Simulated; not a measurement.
# GeSb4Te4: F on a Te site, part 4 of 4

What does F on a Te site do to the electrons of GeSb4Te4 (P-3m1 host)? The defect is relaxed in a supercell and its densities are compared with the perfect crystal's.

DFT PBE, scalar-relativistic, plane waves, PAW. The steps go on from the part before.

## 6. Charge state +1 at the neutral geometry

A uniform background compensates the charge; no finite-size correction is applied.

Contents of input.yaml:

```yaml
crystal:
  lattice:
    - [8.668499, 0.0, 0.0]
    - [-4.334249, 7.50714, 0.0]
    - [0.0, 0.0, 17.367316]
  atoms:
    - { symbol: Ge, position: [-0.0051387833, -0.0215778157, -0.0002940564], spin: 0.2 }
    - { symbol: Ge, position: [0.0157768528, 0.4850423912, -0.0093877078], spin: 0.2 }
    - { symbol: Ge, position: [0.5020642572, -0.0010909486, -0.0022718749] }
    - { symbol: Ge, position: [0.5220167629, 0.5054880109, -0.0003096714], spin: 0.2 }
    - { symbol: Sb, position: [0.1665752404, 0.3340110062, 0.5444169651] }
    - { symbol: Sb, position: [0.1667250651, 0.8356273404, 0.5457045243] }
    - { symbol: Sb, position: [0.6648929387, 0.3337982028, 0.5456934668] }
    - { symbol: Sb, position: [0.6640449954, 0.8364626032, 0.5481765956] }
    - { symbol: Sb, position: [0.332553383, 0.1679521039, 0.4556395454] }
    - { symbol: Sb, position: [0.3335481397, 0.6680242881, 0.4568360587] }
    - { symbol: Sb, position: [0.8325182401, 0.1669869475, 0.4568595731] }
    - { symbol: Sb, position: [0.8312466291, 0.6692821537, 0.4583098381] }
    - { symbol: Sb, position: [0.3134351251, 0.187165074, 0.798527862] }
    - { symbol: Sb, position: [0.3376962675, 0.6575690558, 0.7832237768] }
    - { symbol: Sb, position: [0.8429367598, 0.1628587796, 0.7832172321] }
    - { symbol: Sb, position: [0.8376539334, 0.6630458885, 0.7870974206] }
    - { symbol: Sb, position: [0.1683234485, 0.332353784, 0.209520487] }
    - { symbol: Sb, position: [0.1781547371, 0.83619561, 0.2125859092] }
    - { symbol: Sb, position: [0.6642714241, 0.3223497065, 0.212516519] }
    - { symbol: Sb, position: [0.6707363151, 0.8298083125, 0.2069965106] }
    - { symbol: F, position: [0.1179208698, 0.3826840536, 0.9298570119], spin: 0.2 }
    - { symbol: Te, position: [0.1689461334, 0.8365576496, 0.9006339234] }
    - { symbol: Te, position: [0.6640467891, 0.331621137, 0.9006232482] }
    - { symbol: Te, position: [0.6680188486, 0.8326446016, 0.9003842733] }
    - { symbol: Te, position: [0.3333898553, 0.1672909646, 0.0947470936] }
    - { symbol: Te, position: [0.3346832819, 0.6683509016, 0.0954053522] }
    - { symbol: Te, position: [0.8322562187, 0.1659325808, 0.0954049383] }
    - { symbol: Te, position: [0.8304788125, 0.6699201975, 0.0930836961] }
    - { symbol: Te, position: [0.0048546891, -0.0029937611, 0.6875376471] }
    - { symbol: Te, position: [0.0020760536, 0.4984567176, 0.6863605841] }
    - { symbol: Te, position: [0.5015661537, -0.0010891702, 0.696239358] }
    - { symbol: Te, position: [0.5035973507, 0.4957054593, 0.6875388682] }
    - { symbol: Te, position: [0.0007273107, 0.0007897245, 0.3078128326] }
    - { symbol: Te, position: [-1.06193e-05, 0.5005300433, 0.3084710431] }
    - { symbol: Te, position: [0.5022169972, -0.001691679, 0.3106854555] }
    - { symbol: Te, position: [0.4998025479, 0.4998622482, 0.3078127859] }
magnetization:
  spin_polarized: true
total_charge: 1
basis:
  ecutwfc: 420
  fft_grid_basis: typed
kpoints:
  mp_grid: { grid: [3, 3, 1] }
hamiltonian:
  xc: pbe
  pseudopotentials: { kind: paw }
scf:
  occupations: { method: gaussian, width: 0.05 }
output:
  forces: true
  stress: false
  eigenvalues: true
  bader: true
  write_density: true
  volumetric_format: npy
  populations: true
```

Command:

```console
$ dft run input.yaml --threads 8 --pin off --max-ram 16384MiB --backend cpu --events-out ev --progress --plain --runs-dir out
```

The program printed:

```text
Warning: RAYON_NUM_THREADS=8 ignored (pool sized by the plan → 8); use --threads N
Engine: dft, aarch64-unknown-linux-gnu
Pseudopotentials: kind: paw
Pseudopotential: Ge, paw, valence charge 14, recommended cutoff 420 eV (normal), Ge.paw
Pseudopotential: Sb, paw, valence charge 15, recommended cutoff 420 eV (normal), Sb.paw
Pseudopotential: F, paw, valence charge 7, recommended cutoff 420 eV (normal), F.paw
Pseudopotential: Te, paw, valence charge 16, recommended cutoff 420 eV (normal), Te.paw
Functional definition: PBE
  parameter kappa = 0.804
  parameter beta = 0.06672455060314922
  exchange = pbe_x(kappa = kappa, mu = beta*pi^2/3)
  correlation = pbe_c(beta = beta)
Crystal: 36 atoms, lattice volume = 1130.189 Å³
Basis set: ecut = 420 eV, 22121 PW (Γ), exchange–correlation on 120×120×240 points (8 copies of the dense FFT grid, shifted against one another)
Bands: 326, of which v1, the nominal top of the filled ones, is band 271 counted from 1 (270 counted from 0)
Symmetry: 1 space group operations
Space group: P1 (ITA 1), of the structure as read, at distance tolerance 1.0e-4 Å
Magnetic group: BNS 1.1 (UNI 1), of the structure as read, at distance tolerance 1.0e-4 Å
k-points: 5 of 9 (time reversal used)
Non-local potential: Ge, projectors of the file, l = 0: 2, l = 1: 2, l = 2: 3, l = 3: 1
Non-local potential: Sb, projectors of the file, l = 0: 2, l = 1: 2, l = 2: 2, l = 3: 2
Non-local potential: F, projectors of the file, l = 0: 2, l = 1: 2, l = 2: 1
Non-local potential: Te, projectors of the file, l = 0: 2, l = 1: 2, l = 2: 2, l = 3: 2
PAW form: soft (Blöchl's): semilocal exchange-correlation on the pseudo side does not see the compensation charge
PAW one-centre angular grid: Ge, 590 points (default); XC on 64 Gauss nodes
PAW one-centre angular grid: Sb, 590 points (default); XC on 64 Gauss nodes
PAW one-centre angular grid: F, 110 points (default); XC on 64 Gauss nodes
PAW one-centre angular grid: Te, 590 points (default); XC on 64 Gauss nodes
Initial density: superposition of atomic densities (chi_scale 0.1, normalization cell, long waves 53 % of neutral atoms scaled as one to the charged cell's electrons (reshape's long-wave potential 1.53 eV rms, cloud 1.96 Å wide))
Starting moments: Σ|m| = 0.8 μB on 4 of 36 sites
Initial wavefunctions: pseudopotential atomic-orbital guess
Functional: x = pbe(κ = 0.804, μ = 0.2195149727645171), c = pbe(β = 0.06672455060314922)
SCF iter   1: F=—  HF=-226482.132477 eV  |F-HF|=—  |Δ(HF+E_count)|=         —  Δρ=6.97e-2 (↑6.97e-2 ↓6.55e-2)  dr2=4.97e2  dr2_m=2.82e-1  M=0.098 μB ∫|m|=0.125 μB  β_m=0.30  ethr=3.10e-3  ⟨swp⟩=6.1  Hψ=12185  notcnv=0  defer=79
preconditioner: auto → Kerker (q_TF=auto, 2.414 Å⁻¹)  [metal: Δε(μ)=0.049 eV  Ē_g=8.175 eV  σ=0.050 eV  W_gap=0.49  n_scr=270 (ndim 8)  ℏωp=15.3 eV  f_vac=0.007  D(μ)=30.31/eV (n_scr^D=174)]
spin=Collinear: Kerker preconditioning applied to the charge; magnetization (m = ρ↑ − ρ↓) channel mixes plain (no charge-response kernel on spin).
SCF iter   2: F=—  HF=-226455.508361 eV  |F-HF|=—  |Δ(HF+E_count)|=    2.66e1  Δρ=2.25e-2 (↑2.01e-2 ↓2.25e-2)  dr2=3.95e1  dr2_m=1.37e-1  M=0.000 μB ∫|m|=0.079 μB  β_m=0.30  ethr=3.10e-3  ⟨swp⟩=3.6  Hψ=6225  notcnv=0  defer=423
preconditioner: auto → Resta (q_TF=auto, 2.414 Å⁻¹)  ε∞=4.5  [insulator: Δε(μ)=0.373 eV  Ē_g=8.107 eV  σ=0.050 eV  W_gap=1.00  n_scr=270 (ndim 8)  ℏωp=15.2 eV  f_vac=0.004  D(μ)=0.00/eV (n_scr^D=0)  ε∞_Penn≈4.5]
spin=Collinear: Resta preconditioning applied to the charge; magnetization (m = ρ↑ − ρ↓) channel mixes plain (no charge-response kernel on spin).
SCF iter   3: F=—  HF=-226451.422428 eV  |F-HF|=—  |Δ(HF+E_count)|=    4.09e0  Δρ=1.01e-2 (↑8.54e-3 ↓1.01e-2)  dr2=5.94e0  dr2_m=6.79e-2  M=0.000 μB ∫|m|=0.066 μB  β_m=0.30  ethr=3.10e-3  ⟨swp⟩=2.7  Hψ=4840  notcnv=0  defer=481
SCF iter   4: F=—  HF=-226450.802402 eV  |F-HF|=—  |Δ(HF+E_count)|=   6.20e-1  Δρ=5.74e-3 (↑4.88e-3 ↓5.74e-3)  dr2=1.69e0  dr2_m=3.40e-2  M=0.000 μB ∫|m|=0.052 μB  β_m=0.30  ethr=1.10e-3  ⟨swp⟩=2.6  Hψ=4798  notcnv=0  defer=472
SCF iter   5: F=—  HF=-226450.603916 eV  |F-HF|=—  |Δ(HF+E_count)|=   1.98e-1  Δρ=3.76e-3 (↑3.76e-3 ↓3.01e-3)  dr2=5.95e-1  dr2_m=1.71e-2  M=0.000 μB ∫|m|=0.042 μB  β_m=0.30  ethr=3.12e-4  ⟨swp⟩=3.6  Hψ=4105  notcnv=0  defer=472
SCF iter   6: F=—  HF=-226450.519318 eV  |F-HF|=—  |Δ(HF+E_count)|=   8.46e-2  Δρ=1.24e-3 (↑1.24e-3 ↓1.20e-3)  dr2=9.57e-2  dr2_m=8.82e-3  M=0.000 μB ∫|m|=0.032 μB  β_m=0.30  ethr=1.10e-4  ⟨swp⟩=2.0  Hψ=4176  notcnv=0  defer=472
Mixer restart at iter 6: flushing history
spin-set hold released at iteration 6 (site moments contracting): the magnetisation degrees of freedom join the quasi-Newton model from the next iteration; the mixer history was flushed
SCF iter   7: F=—  HF=-226450.514735 eV  |F-HF|=—  |Δ(HF+E_count)|=   4.58e-3  Δρ=9.52e-4 (↑9.13e-4 ↓9.52e-4)  dr2=4.76e-2  dr2_m=4.50e-3  M=0.000 μB ∫|m|=0.026 μB  β_m=0.59  ethr=1.77e-5  ⟨swp⟩=1.2  Hψ=3631  notcnv=0  defer=472
SCF iter   8: F=—  HF=-226450.513901 eV  |F-HF|=—  |Δ(HF+E_count)|=   8.33e-4  Δρ=5.02e-4 (↑4.56e-4 ↓5.02e-4)  dr2=4.53e-2  dr2_m=7.48e-4  M=0.000 μB ∫|m|=0.014 μB  β_m=0.76  ethr=8.78e-6  ⟨swp⟩=2.0  Hψ=3568  notcnv=0  defer=472
SCF iter   9: F=—  HF=-226450.513581 eV  |F-HF|=—  |Δ(HF+E_count)|=   3.20e-4  Δρ=1.56e-4 (↑1.56e-4 ↓1.52e-4)  dr2=5.06e-3  dr2_m=1.52e-5  M=-0.000 μB ∫|m|=0.002 μB  β_m=0.74  ethr=8.35e-6  ⟨swp⟩=2.0  Hψ=3848  notcnv=0  defer=472
SCF iter  10: F=—  HF=-226450.513874 eV  |F-HF|=—  |Δ(HF+E_count)|=   2.93e-4  Δρ=9.44e-5 (↑9.44e-5 ↓8.42e-5)  dr2=3.52e-3  dr2_m=1.44e-5  M=-0.000 μB ∫|m|=0.001 μB  β_m=0.69  ethr=9.34e-7  ⟨swp⟩=2.0  Hψ=4045  notcnv=0  defer=472
SCF iter  11: F=—  HF=-226450.513853 eV  |F-HF|=—  |Δ(HF+E_count)|=   2.05e-5  Δρ=5.31e-5 (↑5.31e-5 ↓4.32e-5)  dr2=3.66e-4  dr2_m=3.09e-6  M=-0.000 μB ∫|m|=0.000 μB  β_m=0.66  ethr=6.49e-7  ⟨swp⟩=1.8  Hψ=3231  notcnv=0  defer=472
SCF iter  12: F=—  HF=-226450.513891 eV  |F-HF|=—  |Δ(HF+E_count)|=   3.71e-5  Δρ=2.09e-5 (↑1.70e-5 ↓2.09e-5)  dr2=2.37e-5  dr2_m=3.87e-7  M=-0.000 μB ∫|m|=0.000 μB  β_m=0.67  ethr=6.75e-8  ⟨swp⟩=2.0  Hψ=3949  notcnv=0  defer=472
SCF iter  13: F=—  HF=-226450.514098 eV  |F-HF|=—  |Δ(HF+E_count)|=   2.08e-4  Δρ=8.72e-6 (↑8.72e-6 ↓6.34e-6)  dr2=2.94e-6  dr2_m=4.19e-8  M=0.000 μB ∫|m|=0.000 μB  β_m=0.69  ethr=4.37e-9  ⟨swp⟩=2.0  Hψ=4288  notcnv=0  defer=472
SCF iter  14: F=—  HF=-226450.514102 eV  |F-HF|=—  |Δ(HF+E_count)|=   4.29e-6  Δρ=3.52e-6 (↑2.55e-6 ↓3.52e-6)  dr2=4.42e-7  dr2_m=7.54e-9  M=0.000 μB ∫|m|=0.000 μB  β_m=0.72  ethr=5.43e-10  ⟨swp⟩=2.0  Hψ=3950  notcnv=0  defer=472
SCF iter  15: F=—  HF=-226450.514103 eV  |F-HF|=—  |Δ(HF+E_count)|=   5.78e-7  Δρ=1.62e-6 (↑1.62e-6 ↓1.29e-6)  dr2=1.56e-7  dr2_m=1.02e-9  M=0.000 μB ∫|m|=0.000 μB  β_m=0.71  ethr=1.85e-11  ⟨swp⟩=14.0  Hψ=18094  notcnv=0
SCF iter  16: F=-226450.514103 eV  HF=-226450.514103 eV  |F-HF|=4.42e-8  |Δ(HF+E_count)|=   9.47e-8  Δρ=5.28e-7 (↑5.28e-7 ↓4.61e-7)  dr2=6.51e-8  dr2_m=2.30e-10  M=0.000 μB ∫|m|=0.000 μB  ethr=1.85e-11  ⟨swp⟩=3.9  Hψ=7291  notcnv=0
SCF 1 converged in 16 iterations: F = -226450.514103 eV  dr2 = 6.51e-8
WARN: the starting moments were not kept: the SCF closed with an absolute magnetisation of 1.0e-5 μB, where they sum to 0.8 μB in size (4 sites). That is at most 0.1 of that sum. Measured as dr2_m measures the in/out step, that magnetisation stands 2.8e-12 eV from none, at or under the dr2_threshold of 1.0e-7 eV: it is no larger than a step whose dr2_m would equal this threshold. The system may hold no moment; this SCF shows only that its start led to no more than that. To try another start: raise the starting moments (crystal.atoms[].spin, magnetization.per_species, magnetization.initial_magnetization, or on a non-collinear deck that types none of these the spinor_matrix: blocks that start its atoms; where the total moment is fixed, keep their sum and leave initial_magnetization as it is; typed ones take the place of any that the run laid by itself, positive ones on a crystal's lanthanoids without a Hubbard term where scf.initial_density.shell_occupations: [] is typed) or, if the notice of its spin-set hold's release reads "site moments contracting" or "site moments show no strong build", lengthen the hold (scf.mixing.spin_hold: { on: { confirm: 4 } }). Each may lead to a state that holds a moment. A second SCF, from the converged charge density, with the starting moments and any scf.initial_density.shell_occupations laid on it anew, would have followed, and was not run: the deck does not ask for one (magnetization.retry_lost_moments is false, the default). To let it run, set magnetization.retry_lost_moments: true and run the deck again, where that key's refused combinations let it; where memory then withholds it, that run's warning says so.
SCF converged after 16 iterations
Magnetization: 0.0000 μB (271.0000 up, 271.0000 down)
Absolute magnetization: 0.0000 μB (∫|ρ↑−ρ↓|, with the PAW one-centre terms)
Spin contamination: 0.0000 ħ² per cell (⟨S²⟩ above its minimum at these occupations)
Per-site moments (μB) at R_I (Å): [(6.994650436604372e-8, 1.1668281157816431), (8.227413910435173e-8, 0.7684333407619707), (-1.95780679838641e-7, 1.2390414381535924), (7.32444304886757e-8, 1.1667988224719426), (-1.210657629610986e-8, 1.209020753691786), (5.29108216371223e-9, 1.21296444160849), (1.9272847159550317e-9, 1.2129380407653723), (-1.0656029455236045e-8, 1.2147943891956845), (1.650198862157291e-8, 1.209020753691786), (2.4026587879754946e-8, 1.2097618097267768), (2.7021306708281568e-8, 1.2097902611390767), (1.877181446370149e-8, 1.2129380407653723), (-1.136850630929728e-7, 1.2496375166401033), (-1.8066286285429023e-7, 1.2248043643300164), (-1.7910270064038577e-7, 1.2247968081377258), (-1.5624517479490638e-7, 1.2485485486729964), (-1.742684533717304e-7, 1.2448187104422501), (-2.484986321344496e-7, 1.2251392446829839), (-2.511568023593185e-7, 1.2253714581233346), (-2.3800320816069007e-7, 1.2514217220339687), (7.836966091863174e-7, 0.7684333407619707), (1.3442851148089628e-7, 1.2100965889928015), (1.3107440446434797e-7, 1.2099117979309457), (1.5422774788379958e-7, 1.2388229461890001), (1.9114259739648342e-7, 1.251177137441432), (9.607904149838321e-8, 1.2399826438523647), (9.41704921424748e-8, 1.2390414381535924), (2.664357079745183e-7, 1.1667988224719426), (8.667276879207892e-8, 1.2247968081377258), (1.1367800948240244e-7, 1.2485485486729964), (9.64025353332317e-8, 1.2272867178085343), (8.4127980534404e-8, 1.2248043643300164), (1.755859628005916e-7, 1.2450366378769908), (1.8938851456012376e-7, 1.246472046814999), (1.9140929820483722e-7, 1.2251392446829839), (1.7926109733271458e-7, 1.2448187104422501)]
Free energy (F): -226450.514103 eV
Harris-Foulkes:  -226450.514103 eV  (|F-HF|=4.42e-8)
Internal energy: -226450.513314 eV  (E = F + TS)
E sigma→0 (E₀):  -226450.513708 eV
Entropy (-TS):   -0.000789 eV (-0.022 meV/atom)
Fermi energy:    8.753568 eV
--- Per-component energies (eV) ---
  E_band       = -7551.043035
  E_kinetic    = 6623.784232
  E_local      = -56720.522763  (includes V_loc(G=0)·N_el)
  E_nonlocal   = 2855.775445
  E_hartree    = 28992.429152
  E_xc         = -4440.535960
  E_vxc        = -3432.760532  (∫ρ·V_xc dr)
  E_paw        = -151383.679173  (= ΣΔE_a)
  E_vpaw       = -14862.183180  (= ΣTr[D̂ρ^β])
  E_aug_tail   = 0.000301  (compensation charges beyond the density's cutoff)
  E_ewald      = -52377.764546
  E_smearing   = -0.000789  (= −TS)
  E_closure    = -0.000000  (closes the sum)
  E_deformation_potential = 13.608310  (in the stress; not in F)
  Σ components = -226450.514103   (vs F -226450.514103, Δ=0.00e0)
--- Forces (eV/Å), atoms counted from 1 ---
  atom   1  Ge    -0.01819470    -0.04103928     0.12698148
  atom   2  Ge     0.02203292    -0.01413058     0.03342309
  atom   3  Ge     0.02595550    -0.01755236     0.07554732
  atom   4  Ge     0.02495953     0.03828595     0.12865248
  atom   5  Sb    -0.02352300     0.01311299    -0.03726922
  atom   6  Sb    -0.04109284    -0.01019532    -0.09362373
  atom   7  Sb    -0.01220510     0.04101458    -0.09262960
  atom   8  Sb     0.02196180    -0.01268770    -0.07764211
  atom   9  Sb     0.01014419    -0.00582634     0.04657530
  atom  10  Sb    -0.00082006    -0.01185179     0.05735734
  atom  11  Sb     0.01070063     0.00645621     0.05651490
  atom  12  Sb    -0.00167733     0.00119711     0.05423620
  atom  13  Sb     0.32565839    -0.18742091    -0.19759669
  atom  14  Sb    -0.00651011     0.13300060    -0.02345942
  atom  15  Sb    -0.11835276    -0.06180145    -0.02244998
  atom  16  Sb    -0.01133223     0.00684078     0.06947361
  atom  17  Sb     0.00366330    -0.00163084     0.02272916
  atom  18  Sb     0.03639631    -0.00696592     0.03651223
  atom  19  Sb     0.02418873    -0.02858635     0.03860174
  atom  20  Sb     0.02568917    -0.01389923    -0.01318819
  atom  21  F      0.03808540    -0.02133211    -0.06134803
  atom  22  Te    -0.01810339     0.00615931    -0.07022601
  atom  23  Te    -0.01425926     0.01301418    -0.07077345
  atom  24  Te    -0.00944734     0.00475886    -0.07236894
  atom  25  Te    -0.01037383     0.00449876    -0.04976010
  atom  26  Te    -0.00231851     0.01321083    -0.03278540
  atom  27  Te    -0.01249607    -0.00453581    -0.03280515
  atom  28  Te    -0.07790764     0.04620220    -0.03975402
  atom  29  Te    -0.00174817    -0.00784926     0.01654828
  atom  30  Te    -0.02074577     0.01308985     0.00902996
  atom  31  Te    -0.09852119     0.05741119     0.25085892
  atom  32  Te     0.00541647     0.00571236     0.01693587
  atom  33  Te    -0.02214621     0.00431207    -0.00954354
  atom  34  Te    -0.00803095     0.00457662    -0.02683720
  atom  35  Te    -0.03047829     0.01834781    -0.00622046
  atom  36  Te    -0.01450465     0.01606649    -0.00973294
  max |Σ_I F_I| component: 6.29e-5 eV/Å
--- Band table (eV; the first three rows and the last of 10) ---
[... 4 lines left out ...]
--- Löwdin populations: 36 sites ---
  site symbol       q [e]    m [muB]
     0     Ge     13.9890    -0.0000
     1     Ge     13.6764     0.0000
     2     Ge     14.0466    -0.0000
     3     Ge     13.9890    -0.0000
     4     Sb     14.9446    -0.0000
     5     Sb     14.9568    -0.0000
     6     Sb     14.9568    -0.0000
     7     Sb     14.9481    -0.0000
     8     Sb     14.9346     0.0000
     9     Sb     14.9416     0.0000
    10     Sb     14.9417     0.0000
    11     Sb     14.9531     0.0000
    12     Sb     14.8006    -0.0000
    13     Sb     14.7188    -0.0000
    14     Sb     14.7188    -0.0000
    15     Sb     14.7144    -0.0000
    16     Sb     14.7055    -0.0000
    17     Sb     14.7114    -0.0000
    18     Sb     14.7113    -0.0000
    19     Sb     14.6982    -0.0000
    20      F      7.4972     0.0000
    21     Te     16.0073     0.0000
    22     Te     16.0071     0.0000
    23     Te     16.0107     0.0000
    24     Te     16.0181     0.0000
    25     Te     16.0253     0.0000
    26     Te     16.0250     0.0000
    27     Te     15.9625     0.0000
    28     Te     16.0015     0.0000
    29     Te     16.0108     0.0000
    30     Te     15.9562     0.0000
    31     Te     16.0016     0.0000
    32     Te     16.0527     0.0000
    33     Te     16.0397     0.0000
    34     Te     16.0065     0.0000
    35     Te     16.0526     0.0000
  spilling = 0.002340 (of n_electrons = 542.000000)
--- Bader charges: 36 sites ---
  site symbol  charge [e]  shift [e]    m [muB]
     0     Ge      0.4678     0.0000     0.0000
     1     Ge      0.8222     0.0026     0.0000
     2     Ge      0.4305     0.0000     0.0000
     3     Ge      0.4678     0.0000     0.0000
     4     Sb      0.0695     0.0000     0.0000
     5     Sb      0.0532     0.0000     0.0000
     6     Sb      0.0531     0.0000     0.0000
     7     Sb      0.0778     0.0000     0.0000
     8     Sb      0.0917     0.0000     0.0000
     9     Sb      0.0803     0.0000     0.0000
    10     Sb      0.0801     0.0000     0.0000
    11     Sb      0.0708     0.0000     0.0000
    12     Sb      0.4417     0.0000     0.0000
    13     Sb      0.5215     0.0000     0.0000
    14     Sb      0.5216     0.0000     0.0000
    15     Sb      0.5427     0.0000     0.0000
    16     Sb      0.5534     0.0000     0.0000
    17     Sb      0.5430     0.0000     0.0000
    18     Sb      0.5431     0.0000     0.0000
    19     Sb      0.5690     0.0000     0.0000
    20      F     -0.7571     0.0026     0.0000
    21     Te     -0.4226     0.0000     0.0000
    22     Te     -0.4226     0.0000     0.0000
    23     Te     -0.4221     0.0000     0.0000
    24     Te     -0.4132     0.0000     0.0000
    25     Te     -0.4157     0.0000     0.0000
    26     Te     -0.4155     0.0000     0.0000
    27     Te     -0.4011     0.0000     0.0000
    28     Te     -0.2960     0.0000     0.0000
    29     Te     -0.2973     0.0000     0.0000
    30     Te     -0.2083     0.0000     0.0000
    31     Te     -0.2961     0.0000     0.0000
    32     Te     -0.3185     0.0000     0.0000
    33     Te     -0.3085     0.0000     0.0000
    34     Te     -0.2878     0.0000     0.0000
    35     Te     -0.3184     0.0000     0.0000
  estimated error of the sums over rays = 4.3e-4 e
```

Run time: 5.9 min. Hardware: 8 threads of Arm Neoverse N1, shared host; peak memory 12 GiB.

Change of density from the neutral defect, for each electron.

Change of density from the neutral defect, for each electron in a lattice plane of the grid's cell (edges 8.67 and 17.37 Å, at 0.322 of the third edge), which holds Sb and Te.

Ten even steps from ' ' (-6.47 × 10⁻³ e/Å³) to '@' (2.82 × 10⁻³ e/Å³):
```
****##++++++**++++++++**
**%%%%==--++************
++++--  ..##%%++==++****
==--..  ++@@**##********
##**++++%%##**********##
**********************++
**********++************
**--..==******==--==****
**++%%********++@@++****
**++++**++++****++**++==
********++++++******++++
++******++++++******++++
************************
****************++******
**++++++****++++++==****
******++**********++****
**++==++******++==++****
********++++**********++
************************
++**************++******
```
Columns run along the first of these edges and rows up along the second, over one cell in 12 and 20 even steps from the bottom left corner. Atoms in the plane (fractional): Sb at (0.17, 0.54), Sb at (0.66, 0.55), Sb at (0.17, 0.21), Sb at (0.66, 0.21), Te at (0.66, 0.90).

> Does the defect hold the charge?

The hole is spread through the supercell, as for a shallow or band-like state: about 20 % lies on the atoms within 3.2 Å of the site, which are 20 % of all atoms. Neither charge state has a moment in this calculation.

## 7. Summary of results

The summary covers parts 1 to 4.

| quantity | value |
| --- | --- |
| gap of the perfect supercell on its mesh | 0.09 eV |
| neutral defect | moment 0.00 μB, largest force 0.04 eV/Å |
| charge +1 | moment 0.00 μB, largest force 0.42 eV/Å |

**Reading.** The state is spread through the supercell, as for a shallow or band-like state: about 25 % lies on the atoms within 3.2 Å of the site, which are 20 % of all atoms. Its character is Sb 5p (50 %), Te 5p (30 %) and Ge 4p (10 %). The hole is spread through the supercell, as for a shallow or band-like state: about 20 % lies on the atoms within 3.2 Å of the site, which are 20 % of all atoms. Neither charge state has a moment in this calculation. In a cell this small the defect feels its images, so levels broaden into bands. Spin-orbit coupling is left out, which matters for the bands of Sb, Te.

The cell is layered and no dispersion term is used, so the spacing and stiffness across the layers are uncertain.
